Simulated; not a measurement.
**BaAlGe(001) (P-6m2 bulk, slab 16 Å thick): relaxation and tunnelling images**

Aim: relax BaAlGe(001) (P-6m2 bulk, slab 16 Å thick), then simulate its STM images at several biases.

Program: an electronic-structure code. Level of theory: DFT PBE, scalar-relativistic, plane waves, PAW. These are calculated values, not measurements.

### 1 Starting point

It takes space group P-6m2 (No. 187, hexagonal). Conventional cell: a = 4.353 Å, b = 4.353 Å, c = 32.683 Å, α = 90.00°, β = 90.00°, γ = 120.00°. Around Al (site symmetry 3m) lie 3 Ge at 2.51 Å. Around Ge (site symmetry 3m) lie 3 Al at 2.51 Å. Ba (site symmetry 3m) is surrounded by 6 Al at 3.63 Å and 6 Ge at 3.63 Å. Around Ba (site symmetry -6m2) lie 6 Al at 3.63 Å and 6 Ge at 3.63 Å.

As a file:

```cif
data_structure
_symmetry_space_group_name_H-M 'P-6m2'
_symmetry_Int_Tables_number 187
_cell_length_a 4.3526
_cell_length_b 4.3526
_cell_length_c 32.6833
_cell_angle_alpha 90.000
_cell_angle_beta 90.000
_cell_angle_gamma 120.000
_cell_volume 536.24
loop_
_atom_site_label
_atom_site_type_symbol
_atom_site_symmetry_multiplicity
_atom_site_Wyckoff_symbol
_atom_site_fract_x
_atom_site_fract_y
_atom_site_fract_z
_atom_site_occupancy
Al1 Al 2 i 0.66667 0.33333 0.26007 1
Ge1 Ge 2 h 0.33333 0.66667 0.26007 1
Ba1 Ba 2 g 0.00000 0.00000 0.34005 1
Al2 Al 2 i 0.66667 0.33333 0.42002 1
Ge2 Ge 2 h 0.33333 0.66667 0.42002 1
Ba2 Ba 1 b 0.00000 0.00000 0.50000 1
```

Slab cut from the bulk at the bulk's listed lattice constants, lower half held.

### 2 Relaxing the atoms

input.yaml reads:

```yaml
crystal:
  lattice:
    - [4.35261677, 0.0, 0.0]
    - [-2.17630839, 3.7694767, 0.0]
    - [0.0, 0.0, 32.683301734]
  atoms:
    - { symbol: Al, position: [0.66666667, 0.33333334, 0.2600716436] }
    - { symbol: Ge, position: [0.33333333, 0.66666666, 0.2600716436] }
    - { symbol: Ba, position: [0.0, 0.0, 0.340047759] }
    - { symbol: Al, position: [0.66666667, 0.33333334, 0.4200238846] }
    - { symbol: Ge, position: [0.33333333, 0.66666666, 0.4200238846] }
    - { symbol: Ba, position: [0.0, 0.0, 0.5] }
    - { symbol: Al, position: [0.66666667, 0.33333334, 0.5799761154] }
    - { symbol: Ge, position: [0.33333333, 0.66666666, 0.5799761154] }
    - { symbol: Ba, position: [0.0, 0.0, 0.659952241] }
    - { symbol: Al, position: [0.66666667, 0.33333334, 0.7399283564] }
    - { symbol: Ge, position: [0.33333333, 0.66666666, 0.7399283564] }
basis:
  ecutwfc: 420.0
  fft_grid_basis: typed
kpoints:
  mp_grid: { grid: [9, 9, 1] }
hamiltonian:
  xc: pbe
  pseudopotentials: { kind: paw }
scf:
  occupations: { method: gaussian, width: 0.1 }
output:
  forces: true
  eigenvalues: true
efield:
  axis: 3
  dipole_correction: true
  ramp_width: 0.04
relax:
  adjacent_minimum: "off"
  f_tol: 0.04
  max_steps: 40
  constraints: [{ sites: [0, 1, 2, 3, 4] }]
```

Started as:

```bash
> dft run input.yaml --threads 1 --pin off --max-ram 2211MiB --backend cpu --events-out ev --progress --plain --runs-dir out
```

What it wrote:

```text
Warning: RAYON_NUM_THREADS=1 ignored (pool sized by the plan → 1); use --threads N
Engine: dft, aarch64-unknown-linux-gnu
Pseudopotentials: kind: paw
Pseudopotential: Al, paw, valence charge 3, recommended cutoff 420 eV (normal), Al.paw
Pseudopotential: Ge, paw, valence charge 14, recommended cutoff 420 eV (normal), Ge.paw
Pseudopotential: Ba, paw, valence charge 10, recommended cutoff 420 eV (normal), Ba.paw
Functional definition: PBE
  parameter kappa = 0.804
  parameter beta = 0.06672455060314922
  exchange = pbe_x(kappa = kappa, mu = beta*pi^2/3)
  correlation = pbe_c(beta = beta)
Crystal: 11 atoms, lattice volume = 536.238 Å³
Basis set: ecut = 420 eV, 10555 PW (Γ), exchange–correlation on 60×60×450 points (8 copies of the dense FFT grid, shifted against one another)
Bands: 60, of which v1, the nominal top of the filled ones, is band 49 counted from 1 (48 counted from 0)
Symmetry: 6 space group operations
k-points: 12 of 81 (time reversal used)
Non-local potential: Al, projectors of the file, l = 0: 2, l = 1: 2, l = 2: 1
Non-local potential: Ge, projectors of the file, l = 0: 2, l = 1: 2, l = 2: 3, l = 3: 1
Non-local potential: Ba, projectors of the file, l = 0: 3, l = 1: 2, l = 2: 2, l = 3: 2
PAW form: soft (Blöchl's): semilocal exchange-correlation on the pseudo side does not see the compensation charge
PAW one-centre angular grid: Al, 110 points (default); XC on 64 Gauss nodes
PAW one-centre angular grid: Ge, 590 points (default); XC on 64 Gauss nodes
PAW one-centre angular grid: Ba, 194 points (default); XC on 64 Gauss nodes
Initial density: superposition of atomic densities (neutral atoms: chi_scale 0, normalization atom), corrected by the library's trained network
Initial wavefunctions: pseudopotential atomic-orbital guess
Functional: x = pbe(κ = 0.804, μ = 0.2195149727645171), c = pbe(β = 0.06672455060314922)
SCF iter   1: F=—  HF=-37181.746160 eV  |F-HF|=—  |Δ(HF+E_count)|=         —  Δρ=2.61e-3  dr2=1.13e0  ethr=1.77e-3  p=-0.000 e·Å  D=-8.54e-14 V/Å  ΔV_dip=0.00 eV  dr2_dipole=6.86e-8  V_vac-E_F(+/−)=4.53/4.53 eV  ⟨swp⟩=15.4  Hψ=4144  notcnv=0
efield: sawtooth ramp at fractional position 0.9800 (placed from the atoms, in the widest stretch of the axis that holds none; the zero of the levels goes with the place), width 0.0400; the density the first Hamiltonian is built on has a dipole p = -0.000 e·Å; the dipole correction subtracts the counter field D = -8.54e-14 V/Å, which shifts the + side's vacuum level by +0.00 eV against the − side's; the planar-averaged density in the ramp window peaks in size at 2.8e-6 e/Å³
preconditioner: auto → LDOS  [metal: Δε(μ)=0.069 eV  Ē_g=8.968 eV  σ=0.100 eV  W_gap=0.37  n_scr=98 (ndim 8)  ℏωp=11.6 eV  f_vac=0.399  D(μ)=4.69/eV (n_scr^D=12)  β→1.0]
SCF iter   2: F=—  HF=-37181.669705 eV  |F-HF|=—  |Δ(HF+E_count)|=   7.65e-2  Δρ=1.35e-3  dr2=8.21e-2  ethr=1.15e-3  p=0.000 e·Å  D=1.84e-5 V/Å  ΔV_dip=-0.00 eV  dr2_dipole=6.59e-7  V_vac-E_F(+/−)=4.97/4.98 eV  ⟨swp⟩=2.8  Hψ=937  notcnv=0  defer=54
SCF iter   3: F=—  HF=-37181.662697 eV  |F-HF|=—  |Δ(HF+E_count)|=   7.01e-3  Δρ=5.15e-4  dr2=5.50e-3  ethr=8.37e-5  p=-0.000 e·Å  D=-9.12e-6 V/Å  ΔV_dip=0.00 eV  dr2_dipole=1.44e-12  V_vac-E_F(+/−)=4.82/4.82 eV  ⟨swp⟩=2.0  Hψ=790  notcnv=0  defer=54
SCF iter   4: F=—  HF=-37181.662437 eV  |F-HF|=—  |Δ(HF+E_count)|=   2.60e-4  Δρ=1.79e-4  dr2=8.58e-4  ethr=5.61e-6  p=0.000 e·Å  D=9.63e-7 V/Å  ΔV_dip=-0.00 eV  dr2_dipole=1.81e-8  V_vac-E_F(+/−)=4.84/4.84 eV  ⟨swp⟩=2.0  Hψ=1273  notcnv=0  defer=54
SCF iter   5: F=—  HF=-37181.662368 eV  |F-HF|=—  |Δ(HF+E_count)|=   6.88e-5  Δρ=8.92e-5  dr2=7.32e-5  ethr=8.76e-7  p=0.000 e·Å  D=1.28e-8 V/Å  ΔV_dip=-0.00 eV  dr2_dipole=3.31e-9  V_vac-E_F(+/−)=4.83/4.83 eV  ⟨swp⟩=2.0  Hψ=1220  notcnv=0  defer=54
SCF iter   6: F=-37181.662338 eV  HF=-37181.662340 eV  |F-HF|=1.64e-6  |Δ(HF+E_count)|=   2.76e-5  Δρ=2.91e-5  dr2=5.24e-6  ethr=4.08e-8  p=0.000 e·Å  D=2.06e-7 V/Å  ΔV_dip=-0.00 eV  dr2_dipole=1.83e-10  V_vac-E_F(+/−)=4.83/4.83 eV  ⟨swp⟩=18.5  Hψ=4061  notcnv=0
SCF 1 converged in 6 iterations: F = -37181.662338 eV  dr2 = 5.24e-6
relax step   1: F+E_penalty+E_count = -37181.66233841 eV  Δ(F+E_penalty+E_count) = +0.000e0 eV  max|allowed force component| = 3.327e-1 eV/Å  Δτ_max = 0.0000 Å  (6 SCF iters, dr2 threshold 4.00e-5 eV, accepted)
[... from here on, the SCF cycles and remarks between the steps are left out ...]
relax step   2: F+E_penalty+E_count = -37181.70208286 eV  Δ(F+E_penalty+E_count) = -3.974e-2 eV  max|allowed force component| = 2.113e-1 eV/Å  Δτ_max = 0.0952 Å  (6 SCF iters, dr2 threshold 6.92e-6 eV, accepted)
relax step   3: F+E_penalty+E_count = -37181.71467629 eV  Δ(F+E_penalty+E_count) = -1.259e-2 eV  max|allowed force component| = 2.095e-1 eV/Å  Δτ_max = 0.1931 Å  (8 SCF iters, dr2 threshold 2.79e-6 eV, accepted)
relax step   4: F+E_penalty+E_count = -37181.72621205 eV  Δ(F+E_penalty+E_count) = -1.154e-2 eV  max|allowed force component| = 5.129e-2 eV/Å  Δτ_max = 0.0669 Å  (5 SCF iters, dr2 threshold 1.77e-5 eV, accepted)
relax step   5: F+E_penalty+E_count = -37181.72747718 eV  Δ(F+E_penalty+E_count) = -1.265e-3 eV  max|allowed force component| = 3.602e-2 eV/Å  Δτ_max = 0.0252 Å  (7 SCF iters, accepted)
relax step   6: F+E_penalty+E_count = -37181.72990908 eV  Δ(F+E_penalty+E_count) = -2.432e-3 eV  max|allowed force component| = 3.538e-2 eV/Å  Δτ_max = 0.0706 Å  (8 SCF iters, accepted)
relax step   7: F+E_penalty+E_count = -37181.73055465 eV  Δ(F+E_penalty+E_count) = -6.456e-4 eV  max|allowed force component| = 1.151e-2 eV/Å  Δτ_max = 0.0249 Å  (6 SCF iters, accepted)
SCF converged after 6 iterations
Free energy (F): -37181.730555 eV
Harris-Foulkes:  -37181.730555 eV  (|F-HF|=1.42e-8)
Internal energy: -37181.712825 eV  (E = F + TS)
E sigma→0 (E₀):  -37181.721690 eV
Entropy (-TS):   -0.017730 eV (-1.612 meV/atom)
Fermi energy:    2.373307 eV
Dipole field:    D = 0.012109 V/Å  (p = 0.035883 e·Å, saw-weighted, corrected)
Work function:   Φ+ = 4.4250 eV   Φ− = 4.8208 eV
Levels:          The Fermi level and band energies are counted from a zero that moves with the ramp; work functions are not
--- Per-component energies (eV) ---
  E_band       = -1255.663326
  E_kinetic    = 1035.297551
  E_local      = -64726.431358  (includes V_loc(G=0)·N_el)
  E_nonlocal   = 1885.449191
  E_hartree    = 31349.372485
  E_xc         = -961.262196
  E_vxc        = -775.631067  (∫ρ·V_xc dr)
  E_paw        = -25625.794988  (= ΣΔE_a)
  E_vpaw       = -1373.099203  (= ΣTr[D̂ρ^β])
  E_aug_tail   = 0.001181  (compensation charges beyond the density's cutoff)
  E_efield     = 0.000217  (sawtooth field / dipole correction)
  E_vefield    = 0.022239  (∫n·V_field dr)
  E_ewald      = 19861.655091
  E_smearing   = -0.017730  (= −TS)
  E_closure    = -0.000000  (closes the sum)
  Σ components = -37181.730555   (vs F -37181.730555, Δ=0.00e0)
--- Forces (eV/Å), atoms counted from 1 ---
  atom   1  Al    -0.00000000    -0.00000000    -0.22682638
  atom   2  Ge     0.00000000     0.00000000     0.33207353
  atom   3  Ba    -0.00000000    -0.00000000    -0.20833114
  atom   4  Al    -0.00000000    -0.00000000     0.07567337
  atom   5  Ge     0.00000000     0.00000000     0.01876106
  atom   6  Ba     0.00000000     0.00000000     0.00010918
  atom   7  Al    -0.00000000    -0.00000000     0.00869974
  atom   8  Ge     0.00000000     0.00000000     0.01151294
  atom   9  Ba     0.00000000     0.00000000    -0.00757916
  atom  10  Al    -0.00000000    -0.00000000    -0.00150459
  atom  11  Ge     0.00000000    -0.00000000    -0.00265787
  max |Σ_I F_I| component: 6.93e-5 eV/Å
--- Band table (eV; the first three rows and the last of 12) ---
  k-point 0: bands = ["-25.5927", "-25.5106", "-25.4972", "-21.8388", "-21.8388", "-21.8101", "-21.8039", "-21.8039", "-21.7902", "-21.7902", "-21.7675", "-21.7612", "-21.7612", "-21.3018", "-21.3018", "-21.2905", "-21.2822", "-21.2822", "-21.1797", "-21.1687", "-21.1687", "-21.1633", "-21.1633", "-11.1000", "-11.0012", "-10.8874", "-10.6235", "-10.6235", "-10.5367", "-10.5367", "-10.5150", "-10.5150", "-7.3507", "-7.0428", "-6.5781", "-6.4871", "-0.9285", "-0.2878", "0.4697", "1.0024", "1.2986", "1.2986", "1.4501", "1.4501", "1.9841", "1.9841", "2.1554", "2.1554", "2.2352", "2.6413", "2.8361", "3.1700", "3.2891", "3.5910", "4.0663", "4.0663", "4.1307", "4.4356", "4.4356", "4.8728"]
[... 3 lines left out ...]
--- Relaxed structure (7 steps of the walk, 7 accepted, 0 SCFs on fresh bases) ---
  F+E_penalty+E_count = -37181.73055465 eV   max|allowed force component| = 1.151e-2 eV/Å
  atoms:
    - { symbol: Al, position: [0.6666666666666665, 0.33333333333333326, 0.2600716436] }
    - { symbol: Ge, position: [0.33333333333333326, 0.6666666666666665, 0.2600716436] }
    - { symbol: Ba, position: [0.0, 0.0, 0.340047759] }
    - { symbol: Al, position: [0.6666666666666665, 0.33333333333333326, 0.4200238846] }
    - { symbol: Ge, position: [0.33333333333333326, 0.6666666666666665, 0.4200238846] }
    - { symbol: Ba, position: [-1.0741181601355524e-19, 8.225881760536622e-29, 0.4996134660968421] }
    - { symbol: Al, position: [0.6666666666666665, 0.33333333333333326, 0.5751614961604817] }
    - { symbol: Ge, position: [0.33333333333333326, 0.6666666666666665, 0.5827067033431845] }
    - { symbol: Ba, position: [9.752397781392481e-20, -7.468377526081226e-29, 0.6603031923682475] }
    - { symbol: Al, position: [0.6666666666666665, 0.33333333333333326, 0.743819223886857] }
    - { symbol: Ge, position: [0.33333333333333326, 0.6666666666666665, 0.7334856553460841] }
```

It took 6.8 min on 1 thread of Arm Neoverse V1, shared host; peak memory 0.75 GiB.

The steps of the relaxation:

| step | energy from step 1 (eV/cell) | largest force component (eV/Å) |
| --- | --- | --- |
| 1 | 0.0000 | 0.3327 |
| 2 | -0.0397 | 0.2113 |
| 3 | -0.0523 | 0.2095 |
| 4 | -0.0639 | 0.0513 |
| 5 | -0.0651 | 0.0360 |
| 6 | -0.0676 | 0.0354 |
| 7 | -0.0682 | 0.0115 |

Step 1 is the start.

The cell repeats along c, and a dipole correction in the vacuum removes the field between the copies.

Atoms 1, 2, 3, 4, 5, counted from 1, stay fixed.

This gives work function 4.43 eV (top face), 4.82 eV (bottom face); dipole along +c 0.036 e·Å per cell.

(Continued in part 2 of 2.)
